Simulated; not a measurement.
# Sr3Tl2Ir: what a guessed cell relaxes into, part 2 of 3

Where does this trial cell of Sr3Tl2Ir go when cell and atoms are let free?

DFT PBE, scalar-relativistic, plane waves, PAW. Earlier steps stand in the parts before.

### 3 Rough relaxation on the coarse mesh

input.yaml reads:

```yaml
crystal:
  lattice:
    - [3.13751795, 1.81144683, 5.21534401]
    - [-3.13751795, 1.81144683, 5.21534401]
    - [0.0, -3.62289367, 5.21534401]
  atoms:
    - { symbol: Sr, position: [0.0, 0.5, 0.5] }
    - { symbol: Sr, position: [0.5, 0.5, 0.0] }
    - { symbol: Sr, position: [0.5, 0.0, 0.5] }
    - { symbol: Tl, position: [0.12303883, 0.12303883, 0.12303883] }
    - { symbol: Tl, position: [0.87696117, 0.87696117, 0.87696117] }
    - { symbol: Ir, position: [0.5, 0.5, 0.5] }
basis:
  ecutwfc: 420
kpoints:
  mp_grid: { grid: [3, 3, 3] }
hamiltonian:
  xc: pbe
scf:
  occupations: { method: gaussian, width: 0.1 }
  lower_state_search: "off"
output:
  forces: true
  stress: true
  eigenvalues: true
relax:
  adjacent_minimum: "off"
  f_tol: 0.04
  max_steps: 70
  cell: { stress_tol: 0.4 }
```

Command:

```console
$ dft run input.yaml --threads 1 --pin off --max-ram 2560MiB --backend cpu --events-out ev --progress --plain --runs-dir out
```

Output:

```text
Warning: RAYON_NUM_THREADS=1 ignored (pool sized by the plan → 1); use --threads N
Engine: dft, x86_64-unknown-linux-gnu
Pseudopotentials: kind: paw
Pseudopotential: Sr, paw, valence charge 10, recommended cutoff 420 eV (normal), Sr.paw
Pseudopotential: Tl, paw, valence charge 13, recommended cutoff 420 eV (normal), Tl.paw
Pseudopotential: Ir, paw, valence charge 17, recommended cutoff 420 eV (normal), Ir.paw
Functional definition: PBE
  parameter kappa = 0.804
  parameter beta = 0.06672455060314922
  exchange = pbe_x(kappa = kappa, mu = beta*pi^2/3)
  correlation = pbe_c(beta = beta)
Crystal: 6 atoms, lattice volume = 177.847 Å³
Basis set: ecut = 420 eV, 3503 PW (Γ), exchange–correlation on 90×90×90 points (8 copies of the dense FFT grid, shifted against one another)
Bands: 44, of which v1, the nominal top of the filled ones, is band 37 counted from 1 (36 counted from 0)
Symmetry: 12 space group operations
Space group: R-3m (ITA 166), of the structure as read, at distance tolerance 5.6e-5 Å
k-points: 6 of 27
Non-local potential: Sr, projectors of the file, l = 0: 3, l = 1: 2, l = 2: 2
Non-local potential: Tl, projectors of the file, l = 0: 2, l = 1: 2, l = 2: 2, l = 3: 1
Non-local potential: Ir, projectors of the file, l = 0: 3, l = 1: 2, l = 2: 2, l = 3: 1
PAW form: soft (Blöchl's): semilocal exchange-correlation on the pseudo side does not see the compensation charge
PAW one-centre angular grid: Sr, 110 points (default); XC on 64 Gauss nodes
PAW one-centre angular grid: Tl, 590 points (default); XC on 64 Gauss nodes
PAW one-centre angular grid: Ir, 590 points (default); XC on 64 Gauss nodes
Initial density: superposition of atomic densities (neutral atoms: chi_scale 0, normalization atom), corrected by the library's trained network
Initial wavefunctions: pseudopotential atomic-orbital guess
Functional: x = pbe(κ = 0.804, μ = 0.2195149727645171), c = pbe(β = 0.06672455060314922)
SCF iter   1: F=—  HF=-45454.149488 eV  |F-HF|=—  |Δ(HF+E_count)|=         —  Δρ=3.25e-3  dr2=3.38e-2  ethr=1.77e-3  ⟨swp⟩=11.3  Hψ=1281  notcnv=0
preconditioner: auto → Resta (q_TF=auto, 2.352 Å⁻¹)  ε∞=4.4  [insulator: Δε(μ)=0.194 eV  Ē_g=11.558 eV  σ=0.100 eV  W_gap=0.52  n_scr=50 (ndim 8)  ℏωp=21.4 eV  f_vac=0.000  D(μ)=3.84/eV (n_scr^D=14)  ε∞_Penn≈4.4]
SCF iter   2: F=—  HF=-45454.153292 eV  |F-HF|=—  |Δ(HF+E_count)|=   3.80e-3  Δρ=2.07e-3  dr2=1.45e-2  ethr=4.64e-5  ⟨swp⟩=2.2  Hψ=496  notcnv=0
SCF iter   3: F=—  HF=-45454.151705 eV  |F-HF|=—  |Δ(HF+E_count)|=   1.59e-3  Δρ=7.16e-4  dr2=1.40e-3  ethr=1.99e-5  ⟨swp⟩=2.0  Hψ=281  notcnv=0
SCF iter   4: F=—  HF=-45454.151630 eV  |F-HF|=—  |Δ(HF+E_count)|=   7.51e-5  Δρ=1.57e-4  dr2=5.64e-5  ethr=1.92e-6  ⟨swp⟩=2.0  Hψ=302  notcnv=0
SCF iter   5: F=—  HF=-45454.151786 eV  |F-HF|=—  |Δ(HF+E_count)|=   1.56e-4  Δρ=6.85e-5  dr2=1.61e-5  ethr=7.73e-8  ⟨swp⟩=2.0  Hψ=464  notcnv=0
SCF iter   6: F=—  HF=-45454.151785 eV  |F-HF|=—  |Δ(HF+E_count)|=   7.05e-7  Δρ=9.73e-6  dr2=3.33e-7  ethr=2.20e-8  ⟨swp⟩=2.3  Hψ=319  notcnv=0
SCF iter   7: F=-45454.151785 eV  HF=-45454.151785 eV  |F-HF|=3.78e-10  |Δ(HF+E_count)|=   3.92e-8  Δρ=2.49e-6  dr2=7.56e-9  ethr=1.37e-10  ⟨swp⟩=10.8  Hψ=1260  notcnv=0
SCF 1 converged in 7 iterations: F = -45454.151785 eV  dr2 = 7.56e-9
relax step   1: F+E_penalty+E_count = -45454.15178522 eV  Δ(F+E_penalty+E_count) = +0.000e0 eV  max|allowed force component| = 5.344e-1 eV/Å  Δτ_max = 0.0000 Å  P = +1.784 GPa  Ω = 177.847 Å³  (7 SCF iters, dr2 threshold 1.00e-7 eV, accepted)
Crystal: 6 atoms, lattice volume = 181.704 Å³
Basis set: ecut = 420 eV, 3527 PW (Γ), exchange–correlation on 90×90×90 points (8 copies of the dense FFT grid, shifted against one another)
Initial density: handed on by an earlier stage of this run
Initial wavefunctions: those handed on with the density
iter 1 solved again at ethr=3.20e-4 eV; its pass at ethr=3.10e-3 eV (dr2=2.34e-1 eV) is discarded
SCF iter   1: F=—  HF=-45455.078871 eV  |F-HF|=—  |Δ(HF+E_count)|=         —  Δρ=7.06e-3  dr2=2.37e-1  ethr=3.20e-4  ⟨swp⟩=1.0  Hψ=1455  notcnv=0
preconditioner: auto → Kerker (q_TF=auto, 2.344 Å⁻¹)  [metal: Δε(μ)=0.025 eV  Ē_g=11.667 eV  σ=0.100 eV  W_gap=0.14  n_scr=44 (ndim 8)  ℏωp=21.2 eV  f_vac=0.000  D(μ)=5.51/eV (n_scr^D=44)]
SCF iter   2: F=—  HF=-45455.054260 eV  |F-HF|=—  |Δ(HF+E_count)|=   2.46e-2  Δρ=3.25e-3  dr2=5.08e-2  ethr=3.20e-4  ⟨swp⟩=1.0  Hψ=264  notcnv=0
SCF iter   3: F=—  HF=-45455.046712 eV  |F-HF|=—  |Δ(HF+E_count)|=   7.55e-3  Δρ=6.79e-4  dr2=1.82e-3  ethr=6.95e-5  ⟨swp⟩=1.8  Hψ=273  notcnv=0
SCF iter   4: F=—  HF=-45455.046578 eV  |F-HF|=—  |Δ(HF+E_count)|=   1.34e-4  Δρ=1.86e-4  dr2=9.78e-5  ethr=2.49e-6  ⟨swp⟩=2.8  Hψ=441  notcnv=0
SCF iter   5: F=—  HF=-45455.046725 eV  |F-HF|=—  |Δ(HF+E_count)|=   1.48e-4  Δρ=4.37e-5  dr2=8.67e-6  ethr=1.34e-7  ⟨swp⟩=2.7  Hψ=447  notcnv=0
SCF iter   6: F=—  HF=-45455.046724 eV  |F-HF|=—  |Δ(HF+E_count)|=   8.71e-7  Δρ=1.50e-5  dr2=7.52e-7  ethr=1.19e-8  ⟨swp⟩=2.3  Hψ=389  notcnv=0
SCF iter   7: F=-45455.046724 eV  HF=-45455.046724 eV  |F-HF|=2.52e-8  |Δ(HF+E_count)|=   1.17e-8  Δρ=4.73e-6  dr2=7.06e-8  ethr=8.22e-10  ⟨swp⟩=6.8  Hψ=1123  notcnv=0
SCF 2 converged in 7 iterations: F = -45455.046724 eV  dr2 = 7.06e-8
relax step   2: F+E_penalty+E_count = -45455.04672436 eV  Δ(F+E_penalty+E_count) = -8.949e-1 eV  max|allowed force component| = 1.526e-2 eV/Å  Δτ_max = 0.0652 Å  P = +1.567 GPa  Ω = 181.704 Å³  energy of the carried Pulay correction = -5.393e-4 eV  (7 SCF iters, dr2 threshold 6.00e-7 eV, accepted)
Crystal: 6 atoms, lattice volume = 185.526 Å³
Basis set: ecut = 420 eV, 3627 PW (Γ), exchange–correlation on 90×90×90 points (8 copies of the dense FFT grid, shifted against one another)
iter 1 solved again at ethr=3.12e-4 eV; its pass at ethr=3.10e-3 eV (dr2=2.28e-1 eV) is discarded
SCF iter   1: F=—  HF=-45455.806684 eV  |F-HF|=—  |Δ(HF+E_count)|=         —  Δρ=6.96e-3  dr2=2.31e-1  ethr=3.12e-4  ⟨swp⟩=1.0  Hψ=1489  notcnv=0
preconditioner: auto → Resta (q_TF=auto, 2.335 Å⁻¹)  ε∞=4.2  [insulator: Δε(μ)=0.186 eV  Ē_g=11.732 eV  σ=0.100 eV  W_gap=0.55  n_scr=50 (ndim 8)  ℏωp=20.9 eV  f_vac=0.000  D(μ)=4.62/eV (n_scr^D=26)  ε∞_Penn≈4.2]
SCF iter   2: F=—  HF=-45455.775973 eV  |F-HF|=—  |Δ(HF+E_count)|=   3.07e-2  Δρ=2.80e-3  dr2=3.14e-2  ethr=3.12e-4  ⟨swp⟩=1.7  Hψ=269  notcnv=0
SCF iter   3: F=—  HF=-45455.770675 eV  |F-HF|=—  |Δ(HF+E_count)|=   5.30e-3  Δρ=6.14e-4  dr2=8.88e-4  ethr=4.30e-5  ⟨swp⟩=2.0  Hψ=305  notcnv=0
SCF iter   4: F=—  HF=-45455.770831 eV  |F-HF|=—  |Δ(HF+E_count)|=   1.56e-4  Δρ=1.56e-4  dr2=4.89e-5  ethr=1.22e-6  ⟨swp⟩=2.0  Hψ=441  notcnv=0
SCF iter   5: F=—  HF=-45455.770983 eV  |F-HF|=—  |Δ(HF+E_count)|=   1.52e-4  Δρ=4.27e-5  dr2=4.78e-6  ethr=6.69e-8  ⟨swp⟩=2.0  Hψ=389  notcnv=0
SCF iter   6: F=-45455.770983 eV  HF=-45455.770983 eV  |F-HF|=1.08e-7  |Δ(HF+E_count)|=   3.52e-7  Δρ=1.22e-5  dr2=2.26e-7  ethr=8.22e-10  ⟨swp⟩=8.2  Hψ=1255  notcnv=0
SCF 3 converged in 6 iterations: F = -45455.770983 eV  dr2 = 2.26e-7
relax step   3: F+E_penalty+E_count = -45455.77098307 eV  Δ(F+E_penalty+E_count) = -7.243e-1 eV  max|allowed force component| = 2.899e-1 eV/Å  Δτ_max = 0.0397 Å  P = +1.397 GPa  Ω = 185.526 Å³  energy of the carried Pulay correction = -1.062e-3 eV  (6 SCF iters, dr2 threshold 6.00e-7 eV, accepted)
[... from here on, the SCF cycles and remarks between the steps are left out ...]
relax step   4: F+E_penalty+E_count = -45456.38225395 eV  Δ(F+E_penalty+E_count) = -6.113e-1 eV  max|allowed force component| = 1.706e-1 eV/Å  Δτ_max = 0.1065 Å  P = +1.173 GPa  Ω = 188.226 Å³  energy of the carried Pulay correction = -1.425e-3 eV  (7 SCF iters, dr2 threshold 6.00e-7 eV, accepted)
relax step   5: F+E_penalty+E_count = -45456.79991729 eV  Δ(F+E_penalty+E_count) = -4.177e-1 eV  max|allowed force component| = 3.010e-1 eV/Å  Δτ_max = 0.0315 Å  P = +0.815 GPa  Ω = 193.278 Å³  energy of the carried Pulay correction = -2.090e-3 eV  (6 SCF iters, dr2 threshold 6.00e-7 eV, accepted)
relax step   6: F+E_penalty+E_count = -45456.84350499 eV  Δ(F+E_penalty+E_count) = -4.359e-2 eV  max|allowed force component| = 4.728e-1 eV/Å  Δτ_max = 0.0891 Å  P = +0.493 GPa  Ω = 198.308 Å³  energy of the carried Pulay correction = -2.734e-3 eV  (6 SCF iters, dr2 threshold 6.00e-7 eV, accepted)
relax step   7: F+E_penalty+E_count = -45456.86592843 eV  Δ(F+E_penalty+E_count) = -2.242e-2 eV  max|allowed force component| = 8.317e-2 eV/Å  Δτ_max = 0.0576 Å  P = -0.482 GPa  Ω = 201.669 Å³  energy of the carried Pulay correction = -3.156e-3 eV  (6 SCF iters, dr2 threshold 6.00e-7 eV, accepted)
relax step   8: F+E_penalty+E_count = -45456.86899518 eV  Δ(F+E_penalty+E_count) = -3.067e-3 eV  max|allowed force component| = 4.006e-2 eV/Å  Δτ_max = 0.0144 Å  P = +0.248 GPa  Ω = 198.078 Å³  energy of the carried Pulay correction = -2.705e-3 eV  (6 SCF iters, dr2 threshold 6.00e-7 eV, accepted)
relax step   9: F+E_penalty+E_count = -45456.87035838 eV  Δ(F+E_penalty+E_count) = -1.363e-3 eV  max|allowed force component| = 1.369e-3 eV/Å  Δτ_max = 0.0054 Å  P = +0.010 GPa  Ω = 199.316 Å³  energy of the carried Pulay correction = -2.862e-3 eV  (6 SCF iters, dr2 threshold 1.00e-7 eV, accepted)
relax step  10: F+E_penalty+E_count = -45456.96493352 eV  Δ(F+E_penalty+E_count) = -9.458e-2 eV  max|allowed force component| = 1.518e-3 eV/Å  Δτ_max = 0.0000 Å  P = +0.862 GPa  Ω = 199.316 Å³  stress off target by 1.27e0 GPa  SCF on the basis re-selected at this cell (its energy is not comparable with the rows above)  (6 SCF iters)
relax step  11: F+E_penalty+E_count = -45457.00220813 eV  Δ(F+E_penalty+E_count) = -3.727e-2 eV  max|allowed force component| = 7.634e-3 eV/Å  Δτ_max = 0.0048 Å  P = +0.427 GPa  Ω = 204.115 Å³  energy of the carried Pulay correction = -5.811e-4 eV  (6 SCF iters, dr2 threshold 6.00e-7 eV, accepted)
relax step  12: F+E_penalty+E_count = -45457.01417085 eV  Δ(F+E_penalty+E_count) = -1.196e-2 eV  max|allowed force component| = 7.326e-3 eV/Å  Δτ_max = 0.0023 Å  P = +0.027 GPa  Ω = 208.766 Å³  energy of the carried Pulay correction = -1.155e-3 eV  (6 SCF iters, dr2 threshold 6.00e-7 eV, accepted)
Basis set: ecut = 420 eV, 4033 PW (Γ), exchange–correlation on 90×90×90 points (8 copies of the dense FFT grid, shifted against one another)
iter 1 solved again at ethr=1.23e-6 eV; its pass at ethr=3.10e-3 eV (dr2=8.99e-4 eV) is discarded
SCF iter   1: F=—  HF=-45457.014909 eV  |F-HF|=—  |Δ(HF+E_count)|=         —  Δρ=1.34e-4  dr2=2.11e-6  ethr=1.23e-6  ⟨swp⟩=3.0  Hψ=2001  notcnv=0
eigensolver tolerance schedule: the retry pair's looser diagonalisation over-reported the residual by 425.19 of it (diagonalisation noise at 0.20 of the residual, at the tolerance the schedule requests for it); recorded, not acted on — ethr = c·dr2/N_el stays at c = 1.0e-1
preconditioner: auto → Resta (q_TF=auto, 2.290 Å⁻¹)  ε∞=3.8  [insulator: Δε(μ)=0.241 eV  Ē_g=11.850 eV  σ=0.100 eV  W_gap=0.61  n_scr=50 (ndim 8)  ℏωp=19.7 eV  f_vac=0.000  D(μ)=7.51/eV (n_scr^D=62)  ε∞_Penn≈3.8]
SCF iter   2: F=—  HF=-45457.015019 eV  |F-HF|=—  |Δ(HF+E_count)|=   1.10e-4  Δρ=6.73e-5  dr2=4.69e-7  ethr=2.89e-9  ⟨swp⟩=3.0  Hψ=559  notcnv=0
SCF iter   3: F=—  HF=-45457.015118 eV  |F-HF|=—  |Δ(HF+E_count)|=   9.95e-5  Δρ=9.40e-6  dr2=1.38e-8  ethr=6.42e-10  ⟨swp⟩=2.0  Hψ=485  notcnv=0
iter 4 did not close the SCF: its close was put off for the readings that it lacked (scf_convergence_deferred on its scf_iter line)
SCF iter   4: F=-45457.015120 eV  HF=-45457.015120 eV  |F-HF|=0.00e0  |Δ(HF+E_count)|=   1.79e-6  Δρ=6.74e-7  dr2=6.85e-10  ethr=1.89e-11  ⟨swp⟩=2.0  Hψ=390  notcnv=0
iter 5 did not close the SCF: its close was put off for the readings that it lacked (scf_convergence_deferred on its scf_iter line)
SCF iter   5: F=-45457.015120 eV  HF=-45457.015120 eV  |F-HF|=3.64e-11  |Δ(HF+E_count)|=  1.31e-10  Δρ=1.48e-7  dr2=6.47e-11  ethr=1.00e-12  ⟨swp⟩=2.0  Hψ=330  notcnv=0
SCF iter   6: F=-45457.015120 eV  HF=-45457.015120 eV  |F-HF|=7.28e-12  |Δ(HF+E_count)|=  3.64e-11  Δρ=4.66e-8  dr2=6.73e-12  ethr=1.00e-12  ⟨swp⟩=3.3  Hψ=859  notcnv=0
SCF 13 converged in 6 iterations: F = -45457.015120 eV  dr2 = 6.73e-12
relax step  13: F+E_penalty+E_count = -45457.01512006 eV  Δ(F+E_penalty+E_count) = -9.492e-4 eV  max|allowed force component| = 7.274e-3 eV/Å  Δτ_max = 0.0000 Å  P = +0.021 GPa  Ω = 208.766 Å³  stress off target by 4.11e-2 GPa  SCF on the basis re-selected at this cell (its energy is not comparable with the rows above)  (6 SCF iters)
basis re-selected at this cell: Δ(F+E_penalty+E_count) = -9.492e-4 eV, ΔP = -0.006 GPa vs the last step (what re-selecting the basis moved, of the pressure what is left beyond the Pulay correction that the steps carried, after the strain that the cell walked since its last selection, with what the two solves' SCF thresholds leave and, on support functions, any second-order correction that the steps lacked; it is no measure of the basis error at this ecutwfc). The dense FFT grid was sized anew with the basis: this SCF ran on 45×45×45 points, the steps before it on 40×40×40, so part of this shift can come from that change (see relax.cell in the input reference). This SCF's stress stands 4.11e-2 GPa from its target on what of the cell is left free (relax.cell.stress_tol is 4.00e-1 GPa) and its largest allowed force component is 7.27e-3 eV/Å (relax.f_tol is 4.00e-2 eV/Å): within both
SCF converged after 6 iterations
Free energy (F): -45457.015120 eV
Harris-Foulkes:  -45457.015120 eV  (|F-HF|=7.28e-12)
Internal energy: -45456.977561 eV  (E = F + TS)
E sigma→0 (E₀):  -45456.996341 eV
Entropy (-TS):   -0.037559 eV (-6.260 meV/atom)
Fermi energy:    8.023159 eV
--- Per-component energies (eV) ---
  E_band       = -668.104643
  E_kinetic    = 2026.813922
  E_local      = -6588.518892  (includes V_loc(G=0)·N_el)
  E_nonlocal   = 1316.117774
  E_hartree    = 2273.579879
  E_xc         = -1246.280122
  E_vxc        = -1066.563575  (∫ρ·V_xc dr)
  E_paw        = -37638.015716  (= ΣΔE_a)
  E_vpaw       = -903.113892  (= ΣTr[D̂ρ^β])
  E_aug_tail   = 0.000131  (compensation charges beyond the density's cutoff)
  E_ewald      = -5600.674538
  E_smearing   = -0.037559  (= −TS)
  E_closure    = 0.000000  (closes the sum)
  Σ components = -45457.015120   (vs F -45457.015120, Δ=0.00e0)
--- Forces (eV/Å), atoms counted from 1 ---
  atom   1  Sr     0.00000000     0.00000000     0.00000000
  atom   2  Sr     0.00000000    -0.00000000     0.00000000
  atom   3  Sr    -0.00000000     0.00000000    -0.00000000
  atom   4  Tl     0.00000000    -0.00000000     0.00727401
  atom   5  Tl    -0.00000000     0.00000000    -0.00727401
  atom   6  Ir     0.00000000    -0.00000000     0.00000000
  max |Σ_I F_I| component: 5.55e-17 eV/Å
--- Stress (GPa, compression-positive) ---
        0.041142       0.000000       0.000000
        0.000000       0.041142       0.000000
        0.000000       0.000000      -0.018962
  P = ⅓ Tr σ = 0.0211 GPa (0.211 kbar)
--- Band table (eV; the first three rows and the last of 6) ---
  k-point 0: bands = ["-82.0843", "-39.0745", "-39.0145", "-39.0145", "-27.1719", "-27.1413", "-27.1413", "-9.4696", "-9.3438", "-9.3438", "-9.2070", "-9.2070", "-9.1720", "-9.1371", "-9.0246", "-9.0246", "-3.7902", "-3.4584", "-3.4584", "-3.2895", "-3.2895", "-3.2087", "-3.2087", "-3.0680", "-3.0680", "-2.8672", "0.6698", "3.6030", "4.8121", "6.4373", "6.4875", "6.4875", "6.6013", "6.6013", "7.4312", "8.0427", "8.0427", "8.4167", "8.4167", "10.6455", "10.9397", "10.9397", "11.0097", "11.5874"]
  k-point 1: bands = ["-82.0843", "-39.0746", "-39.0145", "-39.0145", "-27.1651", "-27.1466", "-27.1413", "-9.4136", "-9.3279", "-9.2991", "-9.2362", "-9.2171", "-9.1988", "-9.1457", "-9.1021", "-9.0365", "-3.7833", "-3.4724", "-3.4635", "-3.2893", "-3.2774", "-3.2214", "-3.2078", "-3.0616", "-3.0545", "-2.8757", "0.9320", "3.0890", "5.0492", "6.4324", "6.5569", "6.7456", "6.7639", "7.0474", "7.5752", "7.6150", "8.0534", "8.7558", "9.4845", "10.0051", "10.1554", "10.4428", "10.7556", "11.4983"]
  k-point 2: bands = ["-82.0843", "-39.0747", "-39.0146", "-39.0145", "-27.1632", "-27.1471", "-27.1413", "-9.4280", "-9.3281", "-9.3001", "-9.2359", "-9.2182", "-9.1878", "-9.1754", "-9.0937", "-9.0471", "-3.7798", "-3.4738", "-3.4700", "-3.2871", "-3.2724", "-3.2257", "-3.2123", "-3.0542", "-3.0518", "-2.8817", "1.1098", "2.8852", "5.4557", "6.5205", "6.6165", "6.7972", "6.7994", "7.0382", "7.3293", "7.6366", "8.0499", "8.9444", "9.4917", "9.7946", "9.8975", "10.9185", "11.1555", "11.2059"]
  k-point 5: bands = ["-82.0843", "-39.0747", "-39.0146", "-39.0146", "-27.1611", "-27.1476", "-27.1413", "-9.4301", "-9.3417", "-9.3133", "-9.2295", "-9.2126", "-9.2017", "-9.1780", "-9.0937", "-9.0499", "-3.7855", "-3.4674", "-3.4588", "-3.2802", "-3.2795", "-3.2214", "-3.2200", "-3.0647", "-3.0579", "-2.8815", "1.2231", "2.9401", "5.6553", "6.6042", "6.6969", "6.8390", "7.0039", "7.1407", "7.2788", "7.3633", "7.6949", "9.1254", "9.3050", "9.6462", "10.3040", "10.5345", "10.9513", "11.1996"]
--- Relaxed structure (11 steps of the walk, 11 accepted, 2 SCFs on fresh bases) ---
  F+E_penalty+E_count = -45457.01512006 eV   max|allowed force component| = 7.274e-3 eV/Å   (the final SCF, on the basis selected at the relaxed cell)
  cell:  # Å, volume = 208.7661 Å³
    - [3.8615434407715123, 2.2294631437253107, 4.041544973802319]
    - [-3.8615434407715123, 2.2294631437253107, 4.041544973802319]
    - [5.4185307780760305e-33, -4.458926291325288, 4.041544971664912]
  atoms:
    - { symbol: Sr, position: [0.0, 0.49999999999999994, 0.5] }
    - { symbol: Sr, position: [0.5, 0.5, 0.0] }
    - { symbol: Sr, position: [0.49999999999999994, 0.0, 0.5] }
    - { symbol: Tl, position: [0.11774192118857323, 0.11774192118857323, 0.11774192118857323] }
    - { symbol: Tl, position: [0.8822580788114271, 0.8822580788114271, 0.8822580788114273] }
    - { symbol: Ir, position: [0.5000000000000001, 0.5000000000000001, 0.5000000000000001] }
```

Wall time 24 s (1 thread of Intel Xeon 6985P-C at 2.30GHz (Granite Rapids), shared host); peak memory 0.53 GiB.

The steps of the relaxation:

| step | E - E(step 1) (eV/cell) | largest force component (eV/Å) | pressure (GPa) | volume (Å³) |
| --- | --- | --- | --- | --- |
| 1 | 0.0000 | 0.5344 | 1.78 | 177.85 |
| 2 | -0.8949 | 0.0153 | 1.57 | 181.70 |
| 3 | -1.6192 | 0.2899 | 1.40 | 185.53 |
| 4 | -2.2305 | 0.1706 | 1.17 | 188.23 |
| 5 | -2.6481 | 0.3010 | 0.82 | 193.28 |
| 6 | -2.6917 | 0.4728 | 0.49 | 198.31 |
| 7 | -2.7141 | 0.0832 | -0.48 | 201.67 |
| 8 | -2.7172 | 0.0401 | 0.25 | 198.08 |
| 9 | -2.7186 | 0.0014 | 0.01 | 199.32 |
| 10 | -2.8131 | 0.0015 | 0.86 | 199.32 |
| 11 | -2.8504 | 0.0076 | 0.43 | 204.12 |
| 12 | -2.8624 | 0.0073 | 0.03 | 208.77 |
| 13 | -2.8633 | 0.0073 | 0.02 | 208.77 |

Step 1 is the start. Steps 10, 13 each repeat the geometry before them on a plane-wave basis chosen anew, so the energy can jump there without any move.

Lengths and angles in the start's conventional setting:

|  | before | after | change |
| --- | --- | --- | --- |
| a (Å) | 6.275 | 7.723 | +23.1 % |
| b (Å) | 6.275 | 7.723 | +23.1 % |
| c (Å) | 15.646 | 12.125 | -22.5 % |
| volume (Å³/atom) | 29.64 | 34.79 | +17.4 % |
| shortest distance (Å) | 3.138 | 2.855 | -9.0 % |
| space group (0.01 Å) | R-3m | R-3m | same |

Forces and stress were held to the start's 12 operations: a distortion of lower symmetry was not tested.

### 4 Spin check on a coarse mesh

input.yaml reads:

```yaml
crystal:
  lattice:
    - [3.8615434408, 2.229463145, 4.0415449731]
    - [-3.8615434408, 2.229463145, 4.0415449731]
    - [0.0, -4.45892629, 4.0415449731]
  atoms:
    - { symbol: Sr, position: [0.0, 0.5, 0.5] }
    - { symbol: Sr, position: [0.5, 0.5, 0.0] }
    - { symbol: Sr, position: [0.5, 0.0, 0.5] }
    - { symbol: Tl, position: [0.1177419212, 0.1177419212, 0.1177419212] }
    - { symbol: Tl, position: [0.8822580788, 0.8822580788, 0.8822580788] }
    - { symbol: Ir, position: [0.5, 0.5, 0.5], spin: 1.0 }
basis:
  ecutwfc: 420
kpoints:
  mp_grid: { grid: [3, 3, 3] }
hamiltonian:
  xc: pbe
scf:
  occupations: { method: gaussian, width: 0.1 }
  lower_state_search: "off"
output:
  forces: true
  stress: true
  eigenvalues: true
  populations: true
magnetization:
  spin_polarized: true
```

Command:

```console
$ dft run input.yaml --threads 1 --pin off --max-ram 2560MiB --backend cpu --events-out ev --progress --plain --runs-dir out
```

Output (excerpt; [...] marks lines left out):

```text
[...]
SCF converged after 17 iterations
Magnetization: 0.0001 μB (36.5000 up, 36.5000 down)
Absolute magnetization: 0.0001 μB (∫|ρ↑−ρ↓|, with the PAW one-centre terms)
Spin contamination: 0.0000 ħ² per cell (⟨S²⟩ above its minimum at these occupations)
[...]
        0.000000       0.041142      -0.000000
        0.000000      -0.000000      -0.018958
  P = ⅓ Tr σ = 0.0211 GPa (0.211 kbar)
--- Band table (eV; the first three rows and the last of 12) ---
[...]
--- Löwdin populations: 6 sites ---
  site symbol       q [e]    m [muB]
     0     Sr      8.5250     0.0000
     1     Sr      8.5250     0.0000
     2     Sr      8.5250     0.0000
     3     Tl     14.0208     0.0000
     4     Tl     14.0208     0.0000
     5     Ir     18.3207     0.0000
  spilling = 0.014559 (of n_electrons = 73.000000)
```

It took 7.7 s on 1 thread of Intel Xeon 6985P-C at 2.30GHz (Granite Rapids), shared host; peak memory 0.57 GiB.

Site by site:

| atom | Löwdin electrons |
| --- | --- |
| Sr1 | 8.52 |
| Sr2 | 8.52 |
| Sr3 | 8.52 |
| Tl4 | 14.02 |
| Tl5 | 14.02 |
| Ir6 | 18.32 |

The Löwdin counts miss 1.06 of the 73 electrons, which the atomic orbitals do not span, so they are no charges.

The same cell is solved with trial moments on Ir. The largest site moment that stays is 0.00 μB and the cell's total 0.00 μB. The workflow keeps spin only above 0.25 μB on a site, so the next run goes without spin.

(Part 2 of 3 ends here.)
